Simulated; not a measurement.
**AlN: stress in a strained cell**

Aim: deform AlN (equal xx and yy strain of +1 %) and compute stress, forces and field gradients with LAPW, PAW and all-electron datasets made for the crystal.

Computed with an electronic-structure code (DFT LDA, scalar-relativistic, unless a step's input says otherwise).

## Step 1: Starting point

Symmetry: Fm-3m, No. 225, cubic system. Conventional cell: a = 3.956 Å, b = 3.956 Å, c = 3.956 Å, α = 90.00°, β = 90.00°, γ = 90.00°. Around Al (site symmetry m-3m) lie 6 N at 1.98 Å. Around N (site symmetry m-3m) lie 6 Al at 1.98 Å.

Coordinates:

```
CELL_PARAMETERS angstrom
0.00000 1.97800 1.97800
1.97800 0.00000 1.97800
1.97800 1.97800 0.00000
ATOMIC_POSITIONS crystal
Al 0.00000 0.00000 0.00000
N 0.50000 0.50000 0.50000
```

Atoms are numbered in the order of the input: Al1, N2.

## Step 2: After the deformation

Space group Fm-3m before, I4/mmm after.

## Step 3: All-electron LAPW

File input.yaml:

```yaml
crystal:
  lattice:
    - [0.0, 1.99778, 1.978]
    - [1.99778, 0.0, 1.978]
    - [1.99778, 1.99778, 0.0]
  atoms:
    - { symbol: Al, position: [0.0, 0.0, 0.0] }
    - { symbol: "N", position: [0.5, 0.5, 0.5] }
kpoints:
  mp_grid: { grid: [10, 10, 10] }
  band_path:
    path:
      - [0.0, 0.0, 0.0]
      - [0.0, 0.5, 0.5]
      - [0.25, 0.75, 0.5]
      - [0.0, 0.5, 0.0]
      - [0.0, 0.0, 0.0]
      - [0.5, 0.5, 0.0]
      - [0.3775125, 0.6224875, 0.0]
      - [-0.3775125, 0.3775125, 0.0]
      - [0.0, 0.0, 0.0]
    npoints: 5
scf:
  occupations: { method: fermi_dirac, width: 0.02 }
hamiltonian:
  xc: lda
  pseudopotentials: { kind: all_electron, lapw: { basis_error: 0.001 } }
output:
  forces: true
  stress: true
  eigenvalues: true
```

Launch:

```sh
$ dft run input.yaml --threads 1 --pin off --max-ram 3072MiB --backend cpu --events-out ev --progress --plain --runs-dir out
```

The log of the run, shortened:

```text
LAPW: plane waves up to 9.488 Å⁻¹, error target 1.0e-3 eV per atom; small_component_spin mean_spin; N in spheres of 0.954 Å, 7 of its electrons in bands, Dirac shells []; Al in spheres of 1.024 Å, 11 of its electrons in bands, Dirac shells []
[...]
Pseudopotentials: kind: all_electron
Pseudopotential: Al, LAPW, valence charge 11, Koelling and Harmon's equation, gaussian nucleus
Pseudopotential: N, LAPW, valence charge 7, Koelling and Harmon's equation, gaussian nucleus
Functional definition: SPW92
[...]
Crystal: 2 atoms, lattice volume = 15.789 Å³
Basis set: ecut = 342.9698135592668 eV, 257 PW (Γ), exchange–correlation at level 2
Bands: 13, of which v1, the nominal top of the filled ones, is band 9 counted from 1 (8 counted from 0)
Symmetry: 16 space group operations
Space group: I4/mmm (ITA 139), of the structure as read, at distance tolerance 2.5e-5 Å
k-points: 102 of 1000
[...]
SCF iter   1: F=—  HF=-8067.826867 eV  |F-HF|=—  |Δ(HF+E_count)|=         —  Δρ=1.48e-1  dr2=3.45e0  ethr=1.92e-2  ⟨swp⟩=2.0  Hψ=9438  notcnv=0
[...]
the basis was enlarged: its passes take 25.0 KiB over the memory plan, 1 of 1 planned eigensolver slots
[...]
SCF iter   7: F=-8065.922240 eV  HF=-8065.922240 eV  |F-HF|=1.66e-10  |Δ(HF+E_count)|=   2.97e-8  Δρ=1.67e-6  dr2=1.66e-10  ethr=2.77e-10  ⟨swp⟩=2.0  Hψ=3572  notcnv=0
[...]
NSCF: frozen V_eff on 41 k-points
SCF converged after 7 iterations
Free energy (F): -8065.922240 eV
[...]
E sigma→0 (E₀):  -8065.922240 eV
Fermi energy:    16.062210 eV
[...]
--- Forces (eV/Å), atoms counted from 1 ---
  atom   1  Al     0.00000000     0.00000000     0.00000000
  atom   2  N      0.00000000     0.00000000     0.00000000
[...]
--- Stress (GPa, compression-positive) ---
        5.118287       0.000000       0.000000
        0.000000       5.118287       0.000000
        0.000000       0.000000       8.661596
  P = ⅓ Tr σ = 6.2994 GPa (62.994 kbar)
--- Band table (eV; the first three rows and the last of 102) ---
  k-point 0: bands = ["-357.2942", "-87.2916", "-49.4872", "-49.4872", "-49.4811", "-4.2029", "13.5777", "13.6499", "13.6499", "20.0564", "25.7567", "25.7567", "25.8936"]
[...]
```

Run time: 5.7 s. Hardware: 1 thread of Intel Xeon 6975P-C (Granite Rapids), shared host; peak memory 0.34 GiB.

Result: pressure 6.30 GPa; gap 4.81 eV, indirect from Γ to M.

## Step 4: PAW with frozen cores

File input.yaml:

```yaml
crystal:
  lattice:
    - [0.0, 1.99778, 1.978]
    - [1.99778, 0.0, 1.978]
    - [1.99778, 1.99778, 0.0]
  atoms:
    - { symbol: Al, position: [0.0, 0.0, 0.0] }
    - { symbol: "N", position: [0.5, 0.5, 0.5] }
kpoints:
  mp_grid: { grid: [10, 10, 10] }
scf:
  occupations: { method: fermi_dirac, width: 0.02 }
hamiltonian:
  xc: lda
  pseudopotentials: { kind: paw }
output:
  forces: true
  stress: true
  eigenvalues: true
  efg: { contact_densities: true }
```

Launch:

```sh
$ dft run input.yaml --threads 1 --pin off --max-ram 3072MiB --backend cpu --events-out ev --progress --plain --runs-dir out
```

The log of the run, shortened:

```text
[...]
Pseudopotentials: kind: paw
Pseudopotential: Al, paw, valence charge 3, recommended cutoff 420 eV (normal)
Pseudopotential: N, paw, valence charge 5, recommended cutoff 420 eV (normal)
[... 1 set-up line as earlier in the session ...]
[...]
Crystal: 2 atoms, lattice volume = 15.789 Å³
Basis set: ecut = 420 eV, 323 PW (Γ)
Bands: 8, of which v1, the nominal top of the filled ones, is band 4 counted from 1 (3 counted from 0)
[... 2 set-up lines as earlier in the session ...]
k-points: 102 of 1000
[...]
SCF iter   1: F=—  HF=-889.660855 eV  |F-HF|=—  |Δ(HF+E_count)|=         —  Δρ=1.03e-2  dr2=1.66e-2  ethr=1.77e-3  ⟨swp⟩=4.9  Hψ=5790  notcnv=0
[...]
SCF iter   6: F=-889.655073 eV  HF=-889.655073 eV  |F-HF|=2.07e-11  |Δ(HF+E_count)|=   1.61e-9  Δρ=8.31e-7  dr2=5.13e-11  ethr=3.93e-11  ⟨swp⟩=2.6  Hψ=3302  notcnv=0
[...]
E sigma→0 (E₀):  -889.655073 eV
Fermi energy:    14.045024 eV
[...]
--- Forces (eV/Å), atoms counted from 1 ---
  atom   1  Al    -0.00000000    -0.00000000     0.00000000
  atom   2  N      0.00000000     0.00000000     0.00000000
[...]
--- Stress (GPa, compression-positive) ---
        5.094990       0.000000       0.000000
        0.000000       5.094990       0.000000
        0.000000       0.000000       8.611501
  P = ⅓ Tr σ = 6.2672 GPa (62.672 kbar)
--- PAW observables at the nuclei: V_zz in 10²¹ V/m², potentials from the cell's mean, atoms counted from 1 ---
  atom   1  Al V_zz =    -0.382573   η = 0.0000   by run symmetry: allowed
            electrostatic potential = -1235.282923 V   contact ρ = 9978.879062 e/Å³
  atom   2  N  V_zz =    -0.117214   η = 0.0000   by run symmetry: allowed
            electrostatic potential = -521.056889 V   contact ρ = 1388.559111 e/Å³
--- Band table (eV; the first three rows and the last of 102) ---
  k-point 0: bands = ["-6.2204", "11.5512", "11.6223", "11.6223", "18.0208", "23.6642", "23.6642", "23.8010"]
[...]
```

Wall time 1 s (1 thread of Intel Xeon 6975P-C (Granite Rapids), shared host); peak memory 0.34 GiB.

Read from it: pressure 6.27 GPa; gap on the k mesh 4.83 eV; Vzz Al1 -0.38 (η = 0.00), N2 -0.12 (η = 0.00) (10²¹ V/m²).

## Step 5: Datasets made for this crystal

Changes to input.yaml since step 4:

```diff
@@ -14,3 +14,3 @@
   xc: lda
-  pseudopotentials: { kind: paw }
+  pseudopotentials: { kind: all_electron, datasets: crystal }
 output:
```

Launch:

```sh
$ dft run input.yaml --threads 1 --pin off --max-ram 3072MiB --backend cpu --events-out ev --progress --plain --runs-dir out
```

The log of the run, shortened:

```text
[...]
[... 1 set-up line as earlier in the session ...]
Pseudopotential: Al, paw, valence charge 11, recommended cutoff 380 eV (normal), Koelling and Harmon's equation, gaussian nucleus
Pseudopotential: N, paw, valence charge 5, recommended cutoff 380 eV (normal), Koelling and Harmon's equation, gaussian nucleus
[... 1 set-up line as earlier in the session ...]
[...]
Crystal: 2 atoms, lattice volume = 15.789 Å³
Basis set: ecut = 380 eV, 275 PW (Γ)
Bands: 8, of which v1, the nominal top of the filled ones, is band 4 counted from 1 (3 counted from 0)
[... 2 set-up lines as earlier in the session ...]
k-points: 102 of 1000
[...]
SCF iter   1: F=—  HF=-8067.550534 eV  |F-HF|=—  |Δ(HF+E_count)|=         —  Δρ=1.80e-1  dr2=5.31e0  ethr=6.96e-2  ⟨swp⟩=2.1  Hψ=4698  notcnv=0
[...]
--- Forces (eV/Å), atoms counted from 1 ---
  atom   1  Al    -0.00000000     0.00000000    -0.00000000
  atom   2  N      0.00000000     0.00000000    -0.00000000
[...]
--- Stress (GPa, compression-positive) ---
        5.119106       0.000000       0.000000
        0.000000       5.119106       0.000000
        0.000000      -0.000000       8.663184
  P = ⅓ Tr σ = 6.3005 GPa (63.005 kbar)
  It holds what live shells' own plane waves past their cutoff add
--- PAW observables at the nuclei: V_zz in 10²¹ V/m², potentials from the cell's mean, atoms counted from 1 ---
  atom   1  Al V_zz =    -0.390375   η = 0.0000   by run symmetry: allowed
            electrostatic potential = -1232.154873 V   contact ρ = 9984.830141 e/Å³
  atom   2  N  V_zz =    -0.119738   η = 0.0000   by run symmetry: allowed
            electrostatic potential = -518.979381 V   contact ρ = 1388.806322 e/Å³
--- Band table (eV; the first three rows and the last of 102) ---
  k-point 0: bands = ["-4.2028", "13.5778", "13.6501", "13.6501", "20.0566", "25.7568"]
[...]
```

It took 3.5 s on 1 thread of Intel Xeon 6975P-C (Granite Rapids), shared host; peak memory 0.44 GiB.

Read from it: pressure 6.30 GPa; gap on the k mesh 4.81 eV; Vzz Al1 -0.39 (η = 0.00), N2 -0.12 (η = 0.00) (10²¹ V/m²).

## Step 6: Stress and forces compared

Stress (GPa, compression positive):

| method | xx | yy | zz | yz | xz | xy |
| --- | --- | --- | --- | --- | --- | --- |
| LAPW | 5.12 | 5.12 | 8.66 | 0.00 | 0.00 | 0.00 |
| PAW | 5.09 | 5.09 | 8.61 | 0.00 | 0.00 | 0.00 |
| crystal datasets | 5.12 | 5.12 | 8.66 | 0.00 | 0.00 | 0.00 |

| method | pressure (GPa) | gap on the k mesh (eV) | Vzz Al1 (10²¹ V/m²) | Vzz N2 (10²¹ V/m²) | SCF cycles, all passes |
| --- | --- | --- | --- | --- | --- |
| LAPW | 6.30 | 4.81 | – | – | 7 |
| PAW | 6.27 | 4.83 | -0.38 | -0.12 | 6 |
| crystal datasets | 6.30 | 4.81 | -0.39 | -0.12 | 7 |

## Step 7: What came out

| quantity | value |
| --- | --- |
| pressure | LAPW 6.30, PAW 6.27, crystal datasets 6.30 GPa |
| largest shear or deviatoric stress (LAPW) | 2.36 GPa |

What this shows: The largest part of the stress beyond the pressure is 2.36 GPa in size, in the zz component; the atoms are carried along and not relaxed. No run of the undeformed cell stands beside it, so the pressure holds what the given cell had before the change. PAW: stress within 0.05 GPa of LAPW. Crystal datasets: stress within 0.01 GPa of LAPW.
